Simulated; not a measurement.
# CaNi2 (Fd-3m): relaxation of cell and ions from a Python script

A script is to give a relaxation of cell and ions; the system is CaNi2 (Fd-3m).

All numbers are computed with the Python package of the program. Level of theory: DFT LDA, plane waves, PAW.

**1. Starting point**

It takes space group Fd-3m (No. 227, cubic). Conventional cell: a = 7.125 Å, b = 7.125 Å, c = 7.125 Å, α = 90.00°, β = 90.00°, γ = 90.00°. Around Ca (site symmetry -43m) lie 12 Ni at 2.95 Å and 4 Ca at 3.09 Å. Around Ni (site symmetry -3m) lie 6 Ni at 2.52 Å.

The script holds or builds the structure itself.

**2. The code**

The input, run_vcrelax.py:

```python
import dft as az
from ase import Atoms
from ase.data import atomic_numbers
import numpy as np
import spglib

def edges_and_angles(cell):
    cell = np.asarray(cell)
    a, b, c = np.linalg.norm(cell, axis=1)
    cosines = cell[1] @ cell[2] / (b * c), cell[0] @ cell[2] / (a * c), cell[0] @ cell[1] / (a * b)
    return (a, b, c, *np.degrees(np.arccos(cosines)))

atoms = Atoms(
    ["Ca", "Ca", "Ni", "Ni", "Ni", "Ni"],
    scaled_positions=[
        (0.0, 0.0, 0.0),
        (0.25, 0.25, 0.25),
        (0.625, 0.625, 0.625),
        (0.125, 0.625, 0.625),
        (0.625, 0.125, 0.625),
        (0.625, 0.625, 0.125),
    ],
    cell=[
        (0.0, 3.56266489, 3.56266489),
        (3.56266489, 0.0, 3.56266489),
        (3.56266489, 3.56266489, 0.0),
    ],
    pbc=True,
)
atoms.set_initial_magnetic_moments([0.0, 0.0, 2.0, -2.0, 2.0, -2.0])
structure = az.Crystal.from_ase(atoms)

model = structure.calculation()
model = model.spin("collinear")
model = model.occupations("cold", width=0.1)
model = model.kpoints(7, 7, 7, center="gamma")
model = model.functional("lda")
model = model.relax(force_tolerance=0.005, max_steps=40, fix_cell=["angles"])
steps = []


def collect(event):
    if event["event"] == "relax_step":
        steps.append(event["data"])


done = model.session().plan().execute(on_event=collect)
report = done.report
for s in steps:
    flag = "" if s["accepted"] else "  (rejected)"
    print("step %2d  E = %.5f eV  largest force component = %.4f eV/A%s" % (s["step"], s["lagrangian_ev"], s["allowed_force_max_ev_ang"], flag))

first, last = steps[0], steps[-1]
symbols = [site.symbol for site in done.lattice.sites]
print(f"energy gained {first['lagrangian_ev'] - last['lagrangian_ev']:.4f} eV in {len(steps) - 1} steps")
for label, vectors in (("before", first["cell_ang"]), ("after", done.lattice.cell_ang)):
    print(label, "a b c (A) {:.4f} {:.4f} {:.4f}  angles {:.2f} {:.2f} {:.2f}".format(*edges_and_angles(vectors)), f" V = {abs(np.linalg.det(vectors)):.3f} A^3")
print("final stress xx yy zz (GPa, compression positive):", np.round(np.diag(report["stress_gpa"]), 3) + 0.0)

print("atom   start x y z (A)              end x y z (A)")
for symbol, a, b in zip(symbols, first["positions_ang"], last["positions_ang"]):
    print(f"{symbol:3s}", " ".join(f"{v:8.4f}" for v in a), "  ", " ".join(f"{v:8.4f}" for v in b))

fractions = [site.position_frac for site in done.lattice.sites]
numbers = [atomic_numbers[s] for s in symbols]
for tolerance in (1e-3, 1e-2, 1e-1):
    print(f"space group at {tolerance} A:", spglib.get_spacegroup((done.lattice.cell_ang, fractions, numbers), symprec=tolerance))

print(f"free energy      {report['free_energy_ev']:.5f} eV")
print(f"per atom         {report['free_energy_ev'] / len(done.lattice.sites):.5f} eV")
print(f"SCF iterations   {report['n_iterations']}  (converged: {report['converged']})")

print(f"net moment {report['magnetization_mub']:.3f} muB, absolute {report['absolute_magnetization_mub']:.3f} muB")
for index, (site, m) in enumerate(zip(done.lattice.sites, report["site_moments_mub"])):
    print(f"  {index:2d} {site.symbol:2s} {m:7.3f}")
```

**3. Launch**

Run with:

```sh
> python run_vcrelax.py
```

The log of the run (excerpt; [...] marks lines left out):

```text
DeckWarning: basis.ecutwfc = 420 eV, auto-derived from the records' recommended cutoffs: set by Ca (normal level)
[...]
step  1  E = -26639.99121 eV  largest force component = 0.0000 eV/A
step  2  E = -26640.13639 eV  largest force component = 0.0000 eV/A
step  3  E = -26640.13898 eV  largest force component = 0.0000 eV/A
step  4  E = -26640.13899 eV  largest force component = 0.0001 eV/A
step  5  E = -26640.13728 eV  largest force component = 0.0001 eV/A
energy gained 0.1461 eV in 4 steps
before a b c (A) 5.0384 5.0384 5.0384  angles 60.00 60.00 60.00  V = 90.439 A^3
after a b c (A) 4.9216 4.9216 4.9216  angles 60.00 60.00 60.00  V = 84.297 A^3
final stress xx yy zz (GPa, compression positive): [-0.014 -0.014 -0.014]
atom   start x y z (A)              end x y z (A)
Ca    0.0000   0.0000   0.0000      0.0000   0.0000   0.0000
Ca    1.7813   1.7813   1.7813      1.7401   1.7401   1.7401
Ni    4.4533   4.4533   4.4533      4.3501   4.3502   4.3501
Ni    4.4533   2.6720   2.6720      4.3501   2.6101   2.6101
Ni    2.6720   4.4533   2.6720      2.6101   4.3502   2.6101
Ni    2.6720   2.6720   4.4533      2.6101   2.6101   4.3501
space group at 0.001 A: Fd-3m (227)
space group at 0.01 A: Fd-3m (227)
space group at 0.1 A: Fd-3m (227)
free energy      -26640.13728 eV
per atom         -4440.02288 eV
SCF iterations   9  (converged: True)
net moment -0.000 muB, absolute 0.000 muB
   0 Ca   0.000
   1 Ca   0.000
   2 Ni  -0.000
   3 Ni  -0.000
   4 Ni  -0.000
   5 Ni  -0.000
```

(Warnings from the package without file and line, shortened, repeats left out.)

It took 5.8 min on 1 thread of Arm Neoverse V2, shared host; peak memory 1 GiB.

**4. What the engine kept of the run**

From the engine's report, whether the script printed it or not:

```
                                    item         value
                       SCF cycles in all            61
                         k-points solved           100
                             plane waves          1639
                                   bands            60
                       valence electrons            92
                        free energy (eV)  -26640.13728
                        Fermi level (eV)        14.439
pressure (GPa; positive when compressed)         -0.01
```

**5. How the relaxation went**

The steps of the relaxation:

| step | energy from step 1 (eV/cell) | largest force component (eV/Å) | pressure (GPa) | volume (Å³) |
| --- | --- | --- | --- | --- |
| 1 | 0.0000 | 0.0000 | -7.14 | 90.44 |
| 2 | -0.1452 | 0.0000 | -1.01 | 85.03 |
| 3 | -0.1478 | 0.0000 | 0.13 | 84.20 |
| 4 | -0.1478 | 0.0001 | 0.00 | 84.30 |
| 5 | -0.1461 | 0.0001 | -0.01 | 84.30 |

Step 1 is the start. Step 5 repeats the geometry before it on a plane-wave basis chosen anew for that cell, so its energy need not be comparable with the rows above.

Lengths and angles in the start's conventional setting:

|  | before | after | change |
| --- | --- | --- | --- |
| a (Å) | 7.125 | 6.960 | -2.3 % |
| b (Å) | 7.125 | 6.960 | -2.3 % |
| c (Å) | 7.125 | 6.960 | -2.3 % |
| volume (Å³/atom) | 15.07 | 14.05 | -6.8 % |
| shortest distance (Å) | 2.519 | 2.461 | -2.3 % |
| space group (0.01 Å) | Fd-3m | Fd-3m | same |

**6. The same input on the command line**

The engine's input of that run, saved to a file, gives the whole log.

The input, input.yaml:

```yaml
crystal:
  lattice:
    - [0.0, 3.56266489, 3.56266489]
    - [3.56266489, 0.0, 3.56266489]
    - [3.56266489, 3.56266489, 0.0]
  atoms:
    - { symbol: Ca, position: [0.0, 0.0, 0.0], spin: 0.0 }
    - { symbol: Ca, position: [0.25, 0.25, 0.25], spin: 0.0 }
    - { symbol: Ni, position: [0.625, 0.625, 0.625], spin: 2.0 }
    - { symbol: Ni, position: [0.125, 0.625, 0.625], spin: -2.0 }
    - { symbol: Ni, position: [0.625, 0.125, 0.625], spin: 2.0 }
    - { symbol: Ni, position: [0.625, 0.625, 0.125], spin: -2.0 }
kpoints:
  mp_grid: { grid: [7, 7, 7], shift: [0.0, 0.0, 0.0] }
hamiltonian:
  xc: lda
magnetization:
  spin_polarized: true
scf:
  occupations: { method: cold, width: 0.1 }
relax:
  f_tol: 0.005
  max_steps: 40
  cell: { fix: [angles] }
```

Run with:

```sh
> dft run input.yaml --threads 1 --pin off --max-ram 3072MiB --backend cpu --events-out ev --progress --plain --runs-dir out
```

The log of the run (excerpt; [...] marks lines left out):

```text
Warning: crystal.symmetry: narrowed to the stabiliser of the fixed cell quantities (relax.cell.fix) — unitary ops 8 → 4. The narrowing is safe, since a smaller group never makes results wrong: the run goes on under it, on as many k-points as the starting group would need, or more. [...]
Warning: RAYON_NUM_THREADS=1 ignored (pool sized by the plan → 1); use --threads N
[...]
Pseudopotentials: kind: paw
Pseudopotential: Ca, paw, valence charge 10, recommended cutoff 420 eV (normal), Ca.paw
Pseudopotential: Ni, paw, valence charge 18, recommended cutoff 420 eV (normal), Ni.paw
Functional definition: SPW92
[...]
Crystal: 6 atoms, lattice volume = 90.439 Å³
Basis set: ecut = 420 eV, 1807 PW (Γ)
Bands: 60, of which v1, the nominal top of the filled ones, is band 46 counted from 1 (45 counted from 0)
Symmetry: 4 space group operations
k-points: 100 of 343
[...]
Starting moments: Σ|m| = 8 μB on 4 of 6 sites
[...]
SCF iter   1: F=—  HF=-26642.097402 eV  |F-HF|=—  |Δ(HF+E_count)|=         —  Δρ=1.23e-1 (↑1.23e-1 ↓1.23e-1)  dr2=3.91e1  dr2_m=1.53e0  M=-0.001 μB ∫|m|=6.175 μB  β_m=0.30  ethr=3.10e-3  ⟨swp⟩=8.0  Hψ=54725  notcnv=0  defer=132
[...]
WARN: the starting moments were not kept: the SCF closed with an absolute magnetisation of 5.2e-5 μB, where they sum to 8 μB in size (4 sites). That is at most 0.1 of that sum. Measured as dr2_m measures the in/out step, that magnetisation stands 1.5e-9 eV from none, at or under the [...]
  atom   4  Ni    -0.00000000     0.00000000     0.00000000
  atom   5  Ni     0.00000000     0.00000000     0.00000000
  atom   6  Ni     0.00000000     0.00000000     0.00000000
[...]
--- Stress (GPa, compression-positive) ---
       -0.014141      -0.000061       0.000229
       -0.000061      -0.014254      -0.000061
        0.000229      -0.000061      -0.014141
  P = ⅓ Tr σ = -0.0142 GPa (-0.142 kbar)
--- Relaxed structure (4 steps of the walk, 4 accepted, 1 SCFs on fresh bases) ---
  F+E_penalty+E_count = -26640.13727678 eV   max|allowed force component| = 5.788e-5 eV/Å   (the final SCF, on the basis selected at the relaxed cell)
  cell:  # Å, volume = 84.2967 Å³
    - [-2.667562662217429e-6, 3.4801210050097393, 3.480115669887481]
    - [3.480107667217896, 5.335106923099037e-6, 3.480107667217896]
    - [3.480115669887481, 3.4801210050097393, -2.667562662210694e-6]
  atoms:
    - { symbol: Ca, position: [8.373520406169391e-7, -2.8764115779432597e-7, 8.373520406169392e-7] }
    - { symbol: Ca, position: [0.2499991626479594, 0.2500002876411579, 0.24999916264795938] }
    - { symbol: Ni, position: [0.6249999999999999, 0.6250000000000001, 0.6249999999999999] }
    - { symbol: Ni, position: [0.1250000000000001, 0.6250000000000001, 0.625] }
    - { symbol: Ni, position: [0.625, 0.12500000000000022, 0.625] }
    - { symbol: Ni, position: [0.625, 0.6250000000000001, 0.1250000000000001] }
```

It took 5.8 min on 1 thread of Arm Neoverse V2, shared host; peak memory 0.91 GiB.

Script and command line differ by 0.000 meV in the energy.

**7. What came out**

| quantity | value |
| --- | --- |
| free energy | -26640.1373 eV (-4440.0229 eV/atom) |
| moment, net / absolute | 0.00 / 0.00 μB per cell |
| moves of the relaxation | 3 |
| energy gained (ahead of the last change of basis) | 24.6 meV/atom |
| last largest force component | 0.0001 eV/Å |
| relaxed conventional cell | a = 6.960 Å, b = 6.960 Å, c = 6.960 Å, α = 90.00°, β = 90.00°, γ = 90.00° |
| space group at the end | Fd-3m |

**Reading.** Over 3 moves the cell shrank by 6.8 % in volume, and the space group stayed Fd-3m. The starting moments died away: the state reached is non-magnetic. Reading the output:
- The SCF didn't keep the moments it started from (some shrank, vanished or turned); what is printed is the state reached.
- Forces vanish by symmetry, so the ions can't move, and the end may be a saddle.
- For a metal this k-point mesh is coarse: on a finer one energies can move by several to tens of meV an atom and pressures by half a GPa or more, differences at one mesh by less.
- Energies along a relaxation are free energies. Rows at an unchanged volume are solved on a plane-wave basis chosen afresh for that cell, so the energy jumps there and such rows are no steps of the walk.
- Edges and angles that the script prints are those of the cell as typed, here a primitive one.
- This cell is a computed structure, which may not be the phase found in nature. The starting moments were not kept in at least one run, so it stands on a weaker or other magnetic state than the one typed.
